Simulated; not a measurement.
**Ni3Ge: altered inputs and their outcomes**

The task, for Ni3Ge: alter the input in ways that users do by mistake, and trace each outcome to its cause.

Method: DFT PBE, scalar-relativistic, plane waves, PAW.

1 further run of the same task is left out (set aside as unsound or not needed).

## (1) The system as given

It takes space group Pm-3m (No. 221, cubic). The conventional cell has a = 3.530 Å, b = 3.530 Å, c = 3.530 Å, α = 90.00°, β = 90.00°, γ = 90.00°. Ni (site symmetry 4/mmm) has 8 Ni at 2.50 Å and 4 Ge at 2.50 Å as nearest neighbours. Ge (site symmetry m-3m) is surrounded by 12 Ni at 2.50 Å.

Structure file:

```cif
data_structure
_symmetry_space_group_name_H-M 'Pm-3m'
_symmetry_Int_Tables_number 221
_cell_length_a 3.5303
_cell_length_b 3.5303
_cell_length_c 3.5303
_cell_angle_alpha 90.000
_cell_angle_beta 90.000
_cell_angle_gamma 90.000
_cell_volume 44.00
loop_
_atom_site_label
_atom_site_type_symbol
_atom_site_symmetry_multiplicity
_atom_site_Wyckoff_symbol
_atom_site_fract_x
_atom_site_fract_y
_atom_site_fract_z
_atom_site_occupancy
Ni1 Ni 3 c 0.50000 0.00000 0.50000 1
Ge1 Ge 1 a 0.00000 0.00000 0.00000 1
```

The structure comes from the Materials Project (structure only); it is used as listed.

## (2) The base run, which the others are set against

Contents of input.yaml:

```yaml
crystal:
  lattice:
    - [3.5303341067, 0.0, 0.0]
    - [0.0, 3.5303341067, 0.0]
    - [0.0, 0.0, 3.5303341067]
  atoms:
    - { symbol: Ni, position: [0.5, 0.0, 0.5] }
    - { symbol: Ni, position: [0.0, 0.5, 0.5] }
    - { symbol: Ni, position: [0.5, 0.5, 0.0] }
    - { symbol: Ge, position: [0.0, 0.0, 0.0] }
basis:
  ecutwfc: 420
kpoints:
  mp_grid: { grid: [12, 12, 12] }
hamiltonian:
  xc: pbe
scf:
  occupations: { method: gaussian, width: 0.1 }
output:
  forces: true
  stress: true
  eigenvalues: true
  populations: true
```

It was run beforehand and gave: -5453.8095 eV/atom at zero smearing, pressure 8.44 GPa, largest force 0.000 eV/Å, no gap on the mesh, in 7 SCF cycles and 8.7 s.

Besides its fault, a trial may differ from the base in small things (no populations, a cap on cycles, a coarser mesh, a wider smearing) that keep it short.

## (3) Trial 1: the input is changed

Contents of input.yaml:

```yaml
crystal:
  lattice:
    - [3.5303341067, 0.0, 0.0]
    - [0.0, 3.5303341067, 0.0]
    - [0.0, 0.0, 3.5303341067]
  atoms:
    - { symbol: Ni, position: [0.4589541945, -0.0432188201, 0.4304170039] }
    - { symbol: Ni, position: [-0.0117071451, 0.4660318714, 0.4987476222] }
    - { symbol: Ni, position: [0.5158453185, 0.4888834483, 0.0029241634] }
    - { symbol: Ge, position: [0.0067507498, -0.0026238645, -0.0149317793] }
basis:
  ecutwfc: 420
kpoints:
  mp_grid: { grid: [6, 6, 6] }
hamiltonian:
  xc: pbe
scf:
  occupations: { method: gaussian, width: 0.1 }
output:
  forces: true
  stress: true
  eigenvalues: true
relax:
  adjacent_minimum: "off"
  f_tol: 0.005
  max_steps: 1
  cell: { stress_tol: 0.05 }
```

On the command line:

```console
> dft run input.yaml --threads 1 --pin off --max-ram 2560MiB --backend cpu --events-out ev --progress --plain --runs-dir out
```

What it wrote:

```text
Warning: RAYON_NUM_THREADS=1 ignored (pool sized by the plan → 1); use --threads N
Engine: dft, x86_64-unknown-linux-gnu
Pseudopotentials: kind: paw
Pseudopotential: Ni, paw, valence charge 18, recommended cutoff 420 eV (normal), Ni.paw
Pseudopotential: Ge, paw, valence charge 14, recommended cutoff 420 eV (normal), Ge.paw
Functional definition: PBE
  parameter kappa = 0.804
  parameter beta = 0.06672455060314922
  exchange = pbe_x(kappa = kappa, mu = beta*pi^2/3)
  correlation = pbe_c(beta = beta)
Crystal: 4 atoms, lattice volume = 43.999 Å³
Basis set: ecut = 420 eV, 847 PW (Γ), exchange–correlation on 48×48×48 points (8 copies of the dense FFT grid, shifted against one another)
Bands: 41, of which v1, the nominal top of the filled ones, is band 34 counted from 1 (33 counted from 0)
Symmetry: 1 space group operations
Space group: P1 (ITA 1), of the structure as read, at distance tolerance 3.5e-5 Å
k-points: 112 of 216 (time reversal used)
Non-local potential: Ni, projectors of the file, l = 0: 3, l = 1: 2, l = 2: 3, l = 3: 1
Non-local potential: Ge, projectors of the file, l = 0: 2, l = 1: 2, l = 2: 3, l = 3: 1
PAW form: soft (Blöchl's): semilocal exchange-correlation on the pseudo side does not see the compensation charge
PAW one-centre angular grid: Ni, 590 points (default); XC on 64 Gauss nodes
PAW one-centre angular grid: Ge, 590 points (default); XC on 64 Gauss nodes
Initial density: superposition of atomic densities (neutral atoms: chi_scale 0, normalization atom), corrected by the library's trained network
Initial wavefunctions: pseudopotential atomic-orbital guess
Functional: x = pbe(κ = 0.804, μ = 0.2195149727645171), c = pbe(β = 0.06672455060314922)
SCF iter   1: F=—  HF=-21814.802847 eV  |F-HF|=—  |Δ(HF+E_count)|=         —  Δρ=5.73e-3  dr2=9.86e-3  ethr=1.77e-3  ⟨swp⟩=5.8  Hψ=15011  notcnv=0  defer=51
preconditioner: auto → Kerker (q_TF=auto, 2.934 Å⁻¹)  [metal: Δε(μ)=0.014 eV  Ē_g=13.277 eV  σ=0.100 eV  W_gap=0.08  n_scr=18 (ndim 8)  ℏωp=37.1 eV  f_vac=0.000  D(μ)=1.81/eV (n_scr^D=18)]
SCF iter   2: F=—  HF=-21814.801995 eV  |F-HF|=—  |Δ(HF+E_count)|=   8.52e-4  Δρ=2.50e-3  dr2=2.78e-3  ethr=1.45e-5  ⟨swp⟩=2.0  Hψ=9127  notcnv=0  defer=51
SCF iter   3: F=—  HF=-21814.801570 eV  |F-HF|=—  |Δ(HF+E_count)|=   4.26e-4  Δρ=1.12e-3  dr2=8.11e-4  ethr=4.09e-6  ⟨swp⟩=1.4  Hψ=4425  notcnv=0  defer=51
SCF iter   4: F=—  HF=-21814.801419 eV  |F-HF|=—  |Δ(HF+E_count)|=   1.50e-4  Δρ=2.76e-4  dr2=6.36e-5  ethr=1.19e-6  ⟨swp⟩=2.1  Hψ=5152  notcnv=0  defer=51
SCF iter   5: F=—  HF=-21814.801387 eV  |F-HF|=—  |Δ(HF+E_count)|=   3.21e-5  Δρ=1.42e-4  dr2=6.67e-6  ethr=9.35e-8  ⟨swp⟩=2.0  Hψ=6442  notcnv=0  defer=51
SCF iter   6: F=—  HF=-21814.801397 eV  |F-HF|=—  |Δ(HF+E_count)|=   9.85e-6  Δρ=3.71e-5  dr2=3.86e-7  ethr=9.80e-9  ⟨swp⟩=2.0  Hψ=6564  notcnv=0  defer=51
SCF iter   7: F=—  HF=-21814.801382 eV  |F-HF|=—  |Δ(HF+E_count)|=   1.48e-5  Δρ=1.75e-5  dr2=1.17e-7  ethr=5.67e-10  ⟨swp⟩=2.0  Hψ=7566  notcnv=0  defer=51
SCF iter   8: F=—  HF=-21814.801382 eV  |F-HF|=—  |Δ(HF+E_count)|=   6.27e-9  Δρ=7.84e-6  dr2=2.05e-8  ethr=1.72e-10  ⟨swp⟩=2.1  Hψ=5985  notcnv=0  defer=51
SCF iter   9: F=—  HF=-21814.801382 eV  |F-HF|=—  |Δ(HF+E_count)|=   4.24e-9  Δρ=1.69e-6  dr2=1.13e-9  ethr=3.01e-11  ⟨swp⟩=2.1  Hψ=6758  notcnv=0  defer=51
SCF iter  10: F=—  HF=-21814.801382 eV  |F-HF|=—  |Δ(HF+E_count)|=  2.36e-10  Δρ=1.10e-6  dr2=4.40e-10  ethr=1.67e-12  ⟨swp⟩=2.0  Hψ=7678  notcnv=0  defer=51
SCF iter  11: F=—  HF=-21814.801382 eV  |F-HF|=—  |Δ(HF+E_count)|=  5.46e-11  Δρ=3.80e-7  dr2=4.26e-11  ethr=1.00e-12  ⟨swp⟩=2.6  Hψ=6831  notcnv=0  defer=51
SCF iter  12: F=-21814.801382 eV  HF=-21814.801382 eV  |F-HF|=7.28e-12  |Δ(HF+E_count)|=    0.00e0  Δρ=1.32e-7  dr2=6.00e-12  ethr=1.00e-12  ⟨swp⟩=7.7  Hψ=19425  notcnv=0
SCF 1 converged in 12 iterations: F = -21814.801382 eV  dr2 = 6.00e-12
relax step   1: F+E_penalty+E_count = -21814.80138231 eV  Δ(F+E_penalty+E_count) = +0.000e0 eV  max|allowed force component| = 2.403e0 eV/Å  Δτ_max = 0.0000 Å  P = +14.233 GPa  Ω = 43.999 Å³  (12 SCF iters, accepted)
Step failed. What follows is not a result of the run: it is the report of the last solve that finished, which converged after 12 SCF iterations.
Free energy (F): -21814.801382 eV
Harris-Foulkes:  -21814.801382 eV  (|F-HF|=7.28e-12)
Internal energy: -21814.791928 eV  (E = F + TS)
E sigma→0 (E₀):  -21814.796655 eV
Entropy (-TS):   -0.009454 eV (-2.363 meV/atom)
Fermi energy:    18.731642 eV
--- Per-component energies (eV) ---
  E_band       = -833.053992
  E_kinetic    = 970.144461
  E_local      = -12258.814836  (includes V_loc(G=0)·N_el)
  E_nonlocal   = 2333.830087
  E_hartree    = 5211.536659
  E_xc         = -333.597943
  E_vxc        = -397.734681  (∫ρ·V_xc dr)
  E_paw        = -6917.319535  (= ΣΔE_a)
  E_vpaw       = -1903.553950  (= ΣTr[D̂ρ^β])
  E_aug_tail   = 0.001675  (compensation charges beyond the density's cutoff)
  E_ewald      = -10820.572496
  E_smearing   = -0.009454  (= −TS)
  E_closure    = -0.000000  (closes the sum)
  Σ components = -21814.801382   (vs F -21814.801382, Δ=0.00e0)
--- Forces (eV/Å), atoms counted from 1 ---
  atom   1  Ni     1.27299722     0.91360614     2.40338721
  atom   2  Ni    -0.05793994     0.22101025     0.04671142
  atom   3  Ni    -0.48134145    -0.73683206    -1.59726387
  atom   4  Ge    -0.73371577    -0.39778468    -0.85283462
  max |Σ_I F_I| component: 3.53e-7 eV/Å
--- Stress (GPa, compression-positive) ---
       12.220207      -1.015070       1.881167
       -1.015070      15.166038       2.381281
        1.881167       2.381281      15.312118
  P = ⅓ Tr σ = 14.2328 GPa (142.328 kbar)
--- Band table (eV; the first three rows and the last of 112) ---
  k-point 0: bands = ["-84.4066", "-84.3643", "-84.3536", "-44.9251", "-44.8921", "-44.8565", "-44.8391", "-44.8269", "-44.7988", "-44.6755", "-44.6501", "-44.6415", "-5.9453", "-5.9439", "-5.9333", "-5.9304", "-5.9269", "6.1358", "13.8171", "14.8265", "14.8783", "15.2860", "15.3111", "15.3629", "16.8344", "17.1081", "17.2345", "17.2861", "17.7186", "17.9216", "18.1609", "18.3492", "18.5859", "18.7567", "18.7581", "19.0067", "22.6079", "25.3672", "25.4751", "29.3483", "29.4921"]
  k-point 1: bands = ["-84.4053", "-84.3647", "-84.3544", "-44.9213", "-44.8893", "-44.8552", "-44.8391", "-44.8256", "-44.7985", "-44.6795", "-44.6570", "-44.6415", "-5.9442", "-5.9376", "-5.9333", "-5.9304", "-5.9268", "6.4448", "13.6753", "14.4089", "15.0520", "15.2154", "15.2864", "15.4446", "16.5436", "16.6686", "16.8964", "17.1700", "17.7711", "17.8793", "18.0318", "18.2438", "18.5287", "18.6737", "19.4427", "19.5236", "23.2359", "25.4252", "26.6208", "28.4430", "28.6284"]
  k-point 2: bands = ["-84.4024", "-84.3659", "-84.3560", "-44.9132", "-44.8829", "-44.8559", "-44.8359", "-44.8228", "-44.7977", "-44.6896", "-44.6675", "-44.6441", "-5.9419", "-5.9335", "-5.9309", "-5.9265", "-5.9239", "7.2825", "12.0681", "14.6031", "15.0324", "15.0578", "15.5470", "15.6151", "16.4061", "16.5175", "16.6906", "16.9055", "17.5047", "17.6025", "17.7715", "18.1024", "18.1785", "18.6900", "20.9627", "20.9868", "23.4383", "25.2862", "26.1247", "26.4900", "27.0630"]
  k-point 111: bands = ["-84.3935", "-84.3694", "-84.3612", "-44.9415", "-44.9090", "-44.8953", "-44.8290", "-44.7881", "-44.7637", "-44.7456", "-44.6334", "-44.6120", "-5.9464", "-5.9434", "-5.9403", "-5.9054", "-5.9040", "9.6651", "14.3091", "14.5157", "14.6494", "14.8488", "14.9402", "15.0985", "16.3856", "16.5996", "16.6441", "17.2036", "17.3775", "17.4233", "17.4959", "17.6121", "17.9681", "18.4041", "18.5272", "18.7400", "19.4305", "22.7579", "22.9068", "22.9261", "36.1006"]
End of that report.
Error: variable-cell relaxation did not converge after 1 steps: max|allowed force component| = 2.40e0 eV/Å (threshold 5.0e-3), largest principal stress residual = 1.77e1 GPa on the free part of the cell (threshold 5.0e-2). Raise `relax.max_steps` over both its present limit and 1, loosen the thresholds, or start from a cell closer to the target (`relax.cell.p_target` or `relax.cell.sigma_target`). Where this run's directory can be resumed (`checkpoint.write`), a resume goes on for up to `relax.max_steps` more
```

Run time: 24 s. Hardware: 1 thread of Intel Xeon Platinum 8259CL at 2.50GHz (Skylake/Cascade Lake), shared host; peak memory 0.49 GiB.

What went wrong: The run ended without meeting its threshold. The fault is a relaxation cut at too few steps. Forces or stress still stood over their tolerances at the last step allowed. The cure is more steps.

(Continued in part 2 of 3.)
